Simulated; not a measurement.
# ZnSiP2: a jump of Bi

How high is the barrier in ZnSiP2 when Bi trades places with a neighbouring P vacancy? Supercell of 16 sites; relaxed ends, then a climbing-image band.

Method: DFT PBE, scalar-relativistic, plane waves, PAW.

1 further run of the same task is left out (set aside as unsound or not needed).

## (1) Starting point

Symmetry: I-42d, No. 122, tetragonal system. Conventional cell: a = 5.418 Å, b = 5.418 Å, c = 10.538 Å, α = 90.00°, β = 90.00°, γ = 90.00°. Zn (site symmetry -4) is surrounded by 4 P at 2.38 Å. Si (site symmetry -4) is surrounded by 4 P at 2.27 Å. Around P (site symmetry 2) lie 2 Si at 2.27 Å and 2 Zn at 2.38 Å.

As a file:

```xyz
8
Lattice="-2.7089 2.7089 5.2688 2.7089 -2.7089 5.2688 2.7089 2.7089 -5.2688" Properties=species:S:1:pos:R:3 pbc="T T T"
Zn    0.0000    0.0000    0.0000
Zn    0.0000    2.7089    2.6344
Si    0.0000    0.0000    5.2688
Si    2.7089    0.0000    2.6344
P     1.4479    1.3545    1.3172
P     1.2610    1.3545    6.5860
P     1.3545    3.9699   -1.3172
P     1.3545   -1.2610    3.9516
```

It goes back to an entry of the Materials Project.

This cell was relaxed beforehand with the same method: volume 19.33 Å³/atom, gap on the mesh 1.36 eV.

## (2) The defect cell, relaxed

The supercell's rows are 0 1 0; -1 0 0; 1 1 2 in vectors of the relaxed cell. Atom 9 is the Bi that will move.

File input.yaml:

```yaml
crystal:
  lattice:
    - [2.7089149198, -2.7089149198, 5.2688227752]
    - [2.7089149198, -2.7089149198, -5.2688227752]
    - [5.4178298397, 5.4178298397, 0.0]
  atoms:
    - { symbol: Zn, position: [0.0, 1.0, 0.0] }
    - { symbol: Zn, position: [0.5, 0.5, 0.5] }
    - { symbol: Zn, position: [1.0, 0.5, 0.25] }
    - { symbol: Zn, position: [0.5, 1.0, 0.75] }
    - { symbol: Si, position: [0.0, 0.0, 0.5] }
    - { symbol: Si, position: [0.5, 0.5, 0.0] }
    - { symbol: Si, position: [0.5, 0.0, 0.25] }
    - { symbol: Si, position: [0.0, 0.5, 0.75] }
    - { symbol: Bi, position: [0.1336242212, 0.8836242212, 0.2586242212], spin: 1.0 }
    - { symbol: P, position: [0.6336242212, 0.3836242212, 0.7586242212] }
    - { symbol: P, position: [0.6163757788, 0.3663757788, 0.2413757788] }
    - { symbol: P, position: [0.6336242212, 0.8836242212, 0.4913757788] }
    - { symbol: P, position: [0.1336242212, 0.3836242212, 0.9913757788] }
    - { symbol: P, position: [0.6163757788, 0.8663757788, 0.0086242212] }
    - { symbol: P, position: [0.1163757788, 0.3663757788, 0.5086242212] }
basis:
  ecutwfc: 420
  xc_grid: 2
kpoints:
  mp_grid: { grid: [2, 2, 2], shift: [0.5, 0.5, 0.5] }
hamiltonian:
  xc: pbe
scf:
  occupations: { method: gaussian, width: 0.02 }
output:
  forces: true
  stress: false
  eigenvalues: true
  populations: true
  write_density: true
  write_potential: true
  elf: true
  volumetric_format: npy
magnetization:
  spin_polarized: true
relax:
  adjacent_minimum: "off"
  f_tol: 0.02
  max_steps: 60
```

The run is started by

```console
$ dft run input.yaml --threads 4 --pin off --max-ram 8192MiB --backend cpu --events-out ev --progress --plain --runs-dir out
```

Standard output, shortened:

```text
Warning: RAYON_NUM_THREADS=4 ignored (pool sized by the plan → 4); use --threads N
[...]
Pseudopotentials: kind: paw
Pseudopotential: Zn, paw, valence charge 12, recommended cutoff 420 eV (normal), Zn.paw
Pseudopotential: Si, paw, valence charge 4, recommended cutoff 420 eV (normal), Si.paw
Pseudopotential: Bi, paw, valence charge 15, recommended cutoff 420 eV (normal), Bi.paw
Pseudopotential: P, paw, valence charge 5, recommended cutoff 420 eV (normal), P.paw
Functional definition: PBE
[...]
Crystal: 15 atoms, lattice volume = 309.310 Å³
Basis set: ecut = 420 eV, 6021 PW (Γ), exchange–correlation on 90×90×108 points (8 copies of the dense FFT grid, shifted against one another)
Bands: 70, of which v1, the nominal top of the filled ones, is band 55 counted from 1 (54 counted from 0)
Symmetry: 1 space group operations
[...]
WARN: the starting moments were not kept: the SCF closed with an absolute magnetisation of 1.0e-4 μB, where they sum to 1 μB in size (1 site). That is at most 0.1 of that sum. Measured as dr2_m measures the in/out step, that magnetisation stands 3.6e-10 eV from none, at or under the [...]
relax step   1: F+E_penalty+E_count = -32748.19626084 eV  Δ(F+E_penalty+E_count) = +0.000e0 eV  max|allowed force component| = 3.594e0 eV/Å  Δτ_max = 0.0000 Å  (12 SCF iters, dr2 threshold 1.00e-5 eV, accepted)
[...]
relax step   2: F+E_penalty+E_count = -32750.04603739 eV  Δ(F+E_penalty+E_count) = -1.850e0 eV  max|allowed force component| = 1.640e0 eV/Å  Δτ_max = 0.1947 Å  (5 SCF iters, dr2 threshold 1.00e-4 eV, accepted)
[...]
spin=Collinear: Resta preconditioning applied to the charge; magnetization (m = ρ↑ − ρ↓) channel mixes plain (no charge-response kernel on spin).
[...]
SCF iter   6: F=-32750.766233 eV  HF=-32750.766233 eV  |F-HF|=5.17e-7  |Δ(HF+E_count)|=   2.54e-5  Δρ=2.48e-5 (↑2.48e-5 ↓2.46e-5)  dr2=8.62e-6  dr2_m=1.74e-8  M=0.000 μB ∫|m|=0.000 μB  ethr=5.22e-8  ⟨swp⟩=12.5  Hψ=5136  notcnv=0
```

## (3) More of the same log: Bi on a P site beside a P vacancy, charge +0, atoms relaxed

The log, continued:

```text
the starting moments were not kept: the SCF closed with an absolute magnetisation of 5.6e-5 μB, where they sum to 1 μB in size (1 site). That is at most 0.1 of that sum. Measured as dr2_m measures the in/out step, that magnetisation stands 2.1e-10 eV from none, at or under the dr2_threshold of 1.0e-4 eV: it is no larger than a step whose dr2_m would equal this threshold.
SCF 3 converged in 6 iterations: F = -32750.766233 eV  dr2 = 8.62e-6
relax step   3: F+E_penalty+E_count = -32750.76623263 eV  Δ(F+E_penalty+E_count) = -7.202e-1 eV  max|allowed force component| = 6.487e-1 eV/Å  Δτ_max = 0.1981 Å  (6 SCF iters, dr2 threshold 1.00e-4 eV, accepted)
[... from here on, the SCF cycles and remarks between the steps are left out ...]
relax step   4: F+E_penalty+E_count = -32751.06581383 eV  Δ(F+E_penalty+E_count) = -2.996e-1 eV  max|allowed force component| = 5.510e-1 eV/Å  Δτ_max = 0.1963 Å  (6 SCF iters, dr2 threshold 6.59e-5 eV, accepted)
relax step   5: F+E_penalty+E_count = -32751.23757794 eV  Δ(F+E_penalty+E_count) = -1.718e-1 eV  max|allowed force component| = 4.267e-1 eV/Å  Δτ_max = 0.1935 Å  (5 SCF iters, dr2 threshold 4.75e-5 eV, accepted)
relax step   6: F+E_penalty+E_count = -32751.38569959 eV  Δ(F+E_penalty+E_count) = -1.481e-1 eV  max|allowed force component| = 2.662e-1 eV/Å  Δτ_max = 0.1951 Å  (5 SCF iters, dr2 threshold 1.00e-4 eV, accepted)
relax step   7: F+E_penalty+E_count = -32751.49335022 eV  Δ(F+E_penalty+E_count) = -1.077e-1 eV  max|allowed force component| = 1.430e-1 eV/Å  Δτ_max = 0.1926 Å  (6 SCF iters, dr2 threshold 2.76e-5 eV, accepted)
relax step   8: F+E_penalty+E_count = -32751.47664274 eV  Δ(F+E_penalty+E_count) = +1.671e-2 eV  max|allowed force component| = 2.006e-1 eV/Å  Δτ_max = 0.2000 Å  (7 SCF iters, dr2 threshold 5.91e-6 eV, rejected (line search))
relax step   9: F+E_penalty+E_count = -32751.51468437 eV  Δ(F+E_penalty+E_count) = -2.133e-2 eV  max|allowed force component| = 5.368e-2 eV/Å  Δτ_max = 0.0980 Å  (9 SCF iters, accepted)
relax step  10: F+E_penalty+E_count = -32751.51763670 eV  Δ(F+E_penalty+E_count) = -2.952e-3 eV  max|allowed force component| = 3.823e-2 eV/Å  Δτ_max = 0.0437 Å  (7 SCF iters, dr2 threshold 4.06e-7 eV, accepted)
SCF iter   1: F=—  HF=-32751.518121 eV  |F-HF|=—  |Δ(HF+E_count)|=         —  Δρ=2.24e-4 (↑2.24e-4 ↓2.22e-4)  dr2=4.38e-4  dr2_m=1.86e-5  M=0.000 μB ∫|m|=0.001 μB  β_m=0.30  ethr=4.07e-6  ⟨swp⟩=4.0  Hψ=1334  notcnv=0  defer=64
preconditioner: auto → Resta (q_TF=auto, 2.293 Å⁻¹)  ε∞=6.5  [insulator: Δε(μ)=0.238 eV  Ē_g=8.986 eV  σ=0.020 eV  W_gap=1.00  n_scr=64 (ndim 8)  ℏωp=21.0 eV  f_vac=0.000  D(μ)=0.00/eV (n_scr^D=0)  ε∞_Penn≈6.5]
spin=Collinear: Resta preconditioning applied to the charge; magnetization (m = ρ↑ − ρ↓) channel mixes plain (no charge-response kernel on spin).
SCF iter   2: F=—  HF=-32751.518089 eV  |F-HF|=—  |Δ(HF+E_count)|=   3.23e-5  Δρ=1.65e-4 (↑1.65e-4 ↓1.64e-4)  dr2=2.33e-4  dr2_m=9.71e-6  M=0.000 μB ∫|m|=0.001 μB  β_m=0.65  ethr=4.02e-7  ⟨swp⟩=2.0  Hψ=780  notcnv=0  defer=64
SCF iter   3: F=—  HF=-32751.518072 eV  |F-HF|=—  |Δ(HF+E_count)|=   1.63e-5  Δρ=4.18e-5 (↑4.18e-5 ↓4.17e-5)  dr2=1.40e-5  dr2_m=1.45e-8  M=0.000 μB ∫|m|=0.000 μB  β_m=0.54  ethr=2.14e-7  ⟨swp⟩=2.0  Hψ=790  notcnv=0  defer=64
SCF iter   4: F=—  HF=-32751.518105 eV  |F-HF|=—  |Δ(HF+E_count)|=   3.25e-5  Δρ=1.17e-5 (↑1.17e-5 ↓1.16e-5)  dr2=1.72e-6  dr2_m=9.87e-9  M=0.000 μB ∫|m|=0.000 μB  β_m=0.67  ethr=1.29e-8  ⟨swp⟩=2.0  Hψ=836  notcnv=0  defer=64
SCF iter   5: F=—  HF=-32751.518105 eV  |F-HF|=—  |Δ(HF+E_count)|=   2.93e-7  Δρ=3.20e-6 (↑3.20e-6 ↓3.19e-6)  dr2=1.39e-7  dr2_m=7.35e-10  M=0.000 μB ∫|m|=0.000 μB  β_m=0.79  ethr=1.58e-9  ⟨swp⟩=2.1  Hψ=767  notcnv=0  defer=64
SCF iter   6: F=-32751.518105 eV  HF=-32751.518105 eV  |F-HF|=4.80e-9  |Δ(HF+E_count)|=   7.35e-8  Δρ=1.01e-6 (↑1.00e-6 ↓1.01e-6)  dr2=1.90e-8  dr2_m=3.09e-11  M=0.000 μB ∫|m|=0.000 μB  ethr=9.17e-11  ⟨swp⟩=17.8  Hψ=4506  notcnv=0
the starting moments were not kept: the SCF closed with an absolute magnetisation of 3.9e-6 μB, where they sum to 1 μB in size (1 site). That is at most 0.1 of that sum. Measured as dr2_m measures the in/out step, that magnetisation stands 5.7e-13 eV from none, at or under the dr2_threshold of 1.0e-7 eV: it is no larger than a step whose dr2_m would equal this threshold.
SCF 11 converged in 6 iterations: F = -32751.518105 eV  dr2 = 1.90e-8
relax step  11: F+E_penalty+E_count = -32751.51810526 eV  Δ(F+E_penalty+E_count) = -4.686e-4 eV  max|allowed force component| = 1.831e-2 eV/Å  Δτ_max = 0.0163 Å  (6 SCF iters, accepted)
SCF converged after 6 iterations
Magnetization: 0.0000 μB (54.5000 up, 54.5000 down)
Absolute magnetization: 0.0000 μB (∫|ρ↑−ρ↓|, with the PAW one-centre terms)
Spin contamination: 0.0000 ħ² per cell (⟨S²⟩ above its minimum at these occupations)
Per-site moments (μB) at R_I (Å): [(5.165769169545517e-8, 1.037056585077703), (1.0277729559598849e-9, 0.9826566540760218), (-2.7313932175761352e-8, 0.9689690139730297), (1.0074086474720188e-8, 0.9598411102231055), (-1.0833570552113946e-7, 0.9427476818424751), (4.972848245737485e-10, 0.9251604387417484), (7.298250399520893e-8, 0.930054994649932), (-5.2025808233705354e-8, 0.9530919459323619), (1.937866593736172e-8, 1.0792505992253245), (-1.6309563653014632e-8, 0.9251604387417484), (9.214660045603894e-9, 0.9309012249738748), (-6.518556232311512e-8, 0.930054994649932), (1.9855095944483186e-8, 0.9420686926679194), (-1.1592390180312322e-7, 0.9421676888626607), (3.218335866867496e-8, 0.9427476818424751)]
Free energy (F): -32751.518105 eV
Harris-Foulkes:  -32751.518105 eV  (|F-HF|=4.80e-9)
Internal energy: -32751.518105 eV  (E = F + TS)
E sigma→0 (E₀):  -32751.518105 eV
Fermi energy:    7.364265 eV
--- Per-component energies (eV) ---
  E_band       = -42.401548
  E_kinetic    = 1407.436252
  E_local      = -10460.391687  (includes V_loc(G=0)·N_el)
  E_nonlocal   = 3309.560010
  E_hartree    = 4257.923255
  E_xc         = -1289.715057
  E_vxc        = -903.423729  (∫ρ·V_xc dr)
  E_paw        = -23431.395479  (= ΣΔE_a)
  E_vpaw       = -1911.428258  (= ΣTr[D̂ρ^β])
  E_aug_tail   = -0.001839  (compensation charges beyond the density's cutoff)
  E_ewald      = -6544.933561
  E_smearing   = -0.000000  (= −TS)
  E_closure    = 0.000000  (closes the sum)
  Σ components = -32751.518105   (vs F -32751.518105, Δ=0.00e0)
--- Forces (eV/Å), atoms counted from 1 ---
  atom   1  Zn     0.01297266    -0.00035720    -0.01830816
  atom   2  Zn    -0.00442700     0.00086860    -0.00719907
  atom   3  Zn    -0.01064581    -0.00824229     0.00306708
  atom   4  Zn    -0.00401679    -0.00889855    -0.00082992
  atom   5  Si    -0.00624550    -0.01050066    -0.00102866
  atom   6  Si    -0.00319467     0.00328132    -0.00565829
  atom   7  Si    -0.00778421     0.00412540     0.00164531
  atom   8  Si    -0.00487184     0.01559637     0.01494553
  atom   9  Bi     0.01453954    -0.00477301    -0.00003006
  atom  10  P     -0.00487743     0.00576317     0.00551479
  atom  11  P      0.00131358    -0.00177881    -0.00396307
  atom  12  P     -0.00356143     0.00653811    -0.00784144
  atom  13  P      0.00427897     0.00002920     0.00402318
  atom  14  P      0.00715638     0.00176333     0.00989830
  atom  15  P      0.00936467    -0.00339388     0.00575060
  max |Σ_I F_I| component: 2.11e-5 eV/Å
--- Band table (eV; the first three rows and the last of 8) ---
  k-point 0 ↑: bands = ["-15.1516", "-15.1256", "-15.0821", "-15.0723", "-15.0567", "-5.4320", "-4.8863", "-4.2952", "-3.9204", "-3.8086", "-3.5100", "-3.1422", "-0.7582", "-0.6942", "-0.3116", "-0.2829", "-0.0602", "-0.0404", "-0.0028", "0.0271", "0.0443", "0.0604", "0.0990", "0.1173", "0.1431", "0.1626", "0.1710", "0.1927", "0.2294", "0.2521", "0.2942", "0.3232", "0.3861", "0.4780", "1.0188", "1.4923", "1.8079", "2.1849", "2.6844", "2.9998", "3.1156", "3.4945", "3.7023", "3.8062", "4.0281", "4.2563", "4.6114", "4.7239", "4.9406", "5.2807", "5.5492", "5.7662", "6.1154", "6.4539", "7.4838", "8.0882", "8.5991", "9.1681", "9.5704", "9.6071", "9.9146", "10.0618", "10.4630", "10.7602", "10.8860", "11.0854", "11.2375", "11.3660", "11.5230", "11.9406"]
  k-point 1 ↑: bands = ["-15.1516", "-15.1256", "-15.0821", "-15.0723", "-15.0567", "-5.4505", "-4.7172", "-4.5603", "-3.8963", "-3.6884", "-3.5253", "-3.1274", "-1.0076", "-0.4867", "-0.3869", "-0.2320", "-0.0583", "-0.0241", "0.0028", "0.0338", "0.0405", "0.0644", "0.0854", "0.1269", "0.1362", "0.1526", "0.1757", "0.1869", "0.2228", "0.2721", "0.2990", "0.3079", "0.3674", "0.5802", "0.9613", "1.3941", "2.0300", "2.2093", "2.6442", "2.9764", "3.0689", "3.4490", "3.6080", "3.8472", "4.0424", "4.3589", "4.4961", "4.7704", "4.9936", "5.0795", "5.6732", "5.7921", "6.0900", "6.6111", "6.9805", "8.3628", "9.0833", "9.2000", "9.4955", "9.7759", "9.9271", "10.1252", "10.1997", "10.5548", "10.8279", "11.0276", "11.2170", "11.4691", "11.5827", "11.7578"]
  k-point 2 ↑: bands = ["-15.1516", "-15.1256", "-15.0821", "-15.0723", "-15.0567", "-5.5832", "-4.8071", "-4.2656", "-3.8267", "-3.6507", "-3.4061", "-3.2656", "-0.9965", "-0.5181", "-0.4103", "-0.2851", "-0.0561", "-0.0242", "0.0051", "0.0209", "0.0504", "0.0691", "0.1180", "0.1304", "0.1396", "0.1576", "0.1672", "0.2109", "0.2325", "0.2741", "0.2844", "0.3066", "0.3771", "0.4226", "0.8264", "1.1891", "1.7006", "1.9844", "2.3010", "3.0048", "3.2442", "3.4701", "3.7365", "3.9749", "4.3062", "4.6206", "4.7463", "4.9637", "5.1761", "5.4485", "5.7540", "5.8988", "6.5100", "6.7773", "7.2448", "8.6853", "8.9006", "9.0665", "9.3392", "9.4652", "9.5862", "9.7504", "9.8721", "10.1203", "10.4797", "10.7445", "10.9775", "11.0951", "11.2732", "11.4991"]
  k-point 3 ↓: bands = ["-15.1516", "-15.1256", "-15.0821", "-15.0723", "-15.0567", "-5.5769", "-4.8446", "-4.1974", "-3.8830", "-3.5683", "-3.4389", "-3.3084", "-0.8550", "-0.7566", "-0.3280", "-0.2557", "-0.0648", "-0.0380", "0.0029", "0.0279", "0.0439", "0.0892", "0.1097", "0.1356", "0.1444", "0.1816", "0.1954", "0.2066", "0.2354", "0.2480", "0.2880", "0.3207", "0.3534", "0.5076", "0.8600", "1.1404", "1.5282", "1.8809", "2.4322", "2.8210", "3.2112", "3.7149", "3.8700", "4.0185", "4.3399", "4.4874", "4.6943", "5.0168", "5.1434", "5.5155", "5.8503", "5.9665", "6.2417", "6.8557", "7.5580", "8.1155", "8.8150", "9.0196", "9.1796", "9.4493", "9.6090", "9.7284", "9.9192", "10.2871", "10.5217", "10.7221", "10.8149", "11.1751", "11.4762", "11.5603"]
--- Relaxed structure (11 steps of the walk, 10 accepted, 0 SCFs on fresh bases) ---
  F+E_penalty+E_count = -32751.51810526 eV   max|allowed force component| = 1.831e-2 eV/Å
  atoms:
    - { symbol: Zn, position: [0.005115471495297341, 0.9337474539193845, -0.13551150483240365] }
    - { symbol: Zn, position: [0.5054340406177295, 0.511340967860192, 0.5082516549267768] }
    - { symbol: Zn, position: [0.9935065918726933, 0.4413450524671232, 0.2488900856628196] }
    - { symbol: Zn, position: [0.5269879208507726, 1.0177874692673752, 0.7587944875649577] }
    - { symbol: Si, position: [-0.006789038148060755, 0.048917600862614985, 0.5524572295204127] }
    - { symbol: Si, position: [0.48815431515664953, 0.487595224867748, 0.005196781414231161] }
    - { symbol: Si, position: [0.5149950893543055, 0.005644162938250319, 0.24452110168082322] }
    - { symbol: Si, position: [0.009802405135112768, 0.5420728991058227, 0.790512147357384] }
    - { symbol: Bi, position: [0.09291766356733244, 0.8818425223430022, 0.2506632169401732] }
    - { symbol: P, position: [0.6396688018685841, 0.3953649117420386, 0.7670534459233765] }
    - { symbol: P, position: [0.6173297365328132, 0.3696503325272997, 0.24668429652655116] }
    - { symbol: P, position: [0.6309460943602471, 0.898915324069823, 0.4957675358047729] }
    - { symbol: P, position: [0.1237447217400771, 0.32710311880720655, 0.9878181045337215] }
    - { symbol: P, position: [0.6218889443927612, 0.8555427528763452, 0.0033908708353561634] }
    - { symbol: P, position: [0.11992146240368495, 0.41675442754577396, 0.534134767341047] }
--- Löwdin populations: 15 sites ---
  site symbol       q [e]    m [muB]
     0     Zn     10.8726     0.0000
     1     Zn     10.7634     0.0000
     2     Zn     10.7863    -0.0000
     3     Zn     10.8413     0.0000
     4     Si      4.1823    -0.0000
     5     Si      3.6377     0.0000
     6     Si      3.7633     0.0000
     7     Si      4.0682    -0.0000
     8     Bi     15.1808     0.0000
     9      P      5.6136    -0.0000
    10      P      5.6147    -0.0000
    11      P      5.6184    -0.0000
    12      P      5.5348     0.0000
    13      P      5.5981    -0.0000
    14      P      5.5693     0.0000
  spilling = 0.012433 (of n_electrons = 109.000000)
```

It took 71 s on 4 threads of AMD EPYC 7R13 (Zen 3), shared host; peak memory 0.89 GiB.

Relaxation path:

```tsv
step	energy from step 1 (eV/cell)	largest force component (eV/Å)
1	0.0000	3.5937
2	-1.8498	1.6399
3	-2.5700	0.6487
4	-2.8696	0.5510
5	-3.0413	0.4267
6	-3.1894	0.2662
7	-3.2971	0.1430
8x	-3.2804	0.2006
9	-3.3184	0.0537
10	-3.3214	0.0382
11	-3.3218	0.0183
```

Step 1 is the start. 1 step was tried and not accepted (marked x).

The atom that moved most is Zn1, by 1.13 Å.

The maps below use the cell's axes, with the origin moved to put the defect at the centre.

Density in a lattice plane of the grid's cell (edges 6.51 and 6.51 Å, at 0.501 of the third edge), which holds Zn and Si and Bi and P.

Ten even steps from ' ' (0.02 e/Å³) to '@' (31.18 e/Å³):
```
                                                
                                                
                                                
                                                
                                                
                                                
                                                
                                                
                      ........                  
                    ..::::....                  
                    ..::::..                    
                    ......                      
                                                
                                                
                                                
                                                
                                                
                  ----..                        
                --@@##..                        
                ::==::                          
```
Columns run along the first of these edges and rows up along the second, over one cell in 24 and 20 even steps from the bottom left corner. Atoms in the plane (fractional): Zn at (0.39, 0.05), Si at (0.91, 0.61), Bi at (0.49, 0.49), P at (0.01, 0.98).

ELF in the same plane.

Ten even steps from ' ' (0.00) to '@' (0.92):
```
    ++@@%%==::........::::::..      ..==####++  
==++##%%**--::::::::::::::....      ..==**##**==
@@%%%%**==::................        ..--**%%@@@@
@@%%##==::..  ................      ..--**%%@@@@
@@%%++--..        ....::::----::....::==**%%@@@@
**++==::..      ..::--==========--==++**********
--====--..    ..::================**%%%%++----::
--++==::..    ::==========--======##@@@@++====::
++++==::    ..--==++--......--====%%@@@@**::::==
++==::..    ::==++==::......::====##@@%%**====++
--::..    ..--++++==..    ..--====##%%##++======
....      ..==++++==--::--========++++==--::::::
          ..--++++++============--::::......    
            ::==++++++++++++==--....            
            ..--==========----::..              
::------::::::::::::::::::::::..            ..::
****####**++--::::......::::::..        ..::==++
####%%@@%%**::..        ..::::..      ..--++####
--::**@@@@**::..        ..::::..      ::++##%%##
    ==@@@@++::        ..::::::..    ..==**%%##::
```
Columns run along the first of these edges and rows up along the second, over one cell in 24 and 20 even steps from the bottom left corner. Atoms in the plane (fractional): Zn at (0.39, 0.05), Si at (0.91, 0.61), Bi at (0.49, 0.49), P at (0.01, 0.98).

Both are smooth fields of the valence electrons: close to the nuclei they are not physical.

Maxima of ELF outside the ion cores: 0.95 on the Si–Zn line, 1.0 Å from Si; 0.93 on the Si–P line, 1.1 Å from Si.

## (4) The cell after the jump, relaxed

Bi now sits on the site that was empty.

input.yaml: that of step 2 with these lines changed.

```diff
@@ -14,3 +14,3 @@
     - { symbol: Si, position: [0.0, 0.5, 0.75] }
-    - { symbol: Bi, position: [0.1336242212, 0.8836242212, 0.2586242212], spin: 1.0 }
+    - { symbol: Bi, position: [0.1163757788, 0.8663757788, 0.7413757788] }
     - { symbol: P, position: [0.6336242212, 0.3836242212, 0.7586242212] }
@@ -34,3 +34,2 @@
   eigenvalues: true
-  populations: true
   write_density: true
@@ -39,4 +38,2 @@
   volumetric_format: npy
-magnetization:
-  spin_polarized: true
 relax:
```

The run is started by

```console
$ dft run input.yaml --threads 4 --pin off --max-ram 8192MiB --backend cpu --events-out ev --progress --plain --runs-dir out
```

Standard output, shortened:

```text
Warning: RAYON_NUM_THREADS=4 ignored (pool sized by the plan → 4); use --threads N
[...]
[... 5 set-up lines as earlier in the session ...]
[...]
relax step   8: F+E_penalty+E_count = -32751.47616571 eV  Δ(F+E_penalty+E_count) = +1.725e-2 eV  max|allowed force component| = 2.024e-1 eV/Å  Δτ_max = 0.2000 Å  (6 SCF iters, dr2 threshold 5.98e-6 eV, rejected (line search))
[...]
SCF iter   5: F=—  HF=-32751.514697 eV  |F-HF|=—  |Δ(HF+E_count)|=   2.31e-5  Δρ=7.07e-5  dr2=1.79e-5  ethr=1.74e-7  ⟨swp⟩=2.0  Hψ=410  notcnv=0  defer=32
```

(Continued in part 2 of 3.)
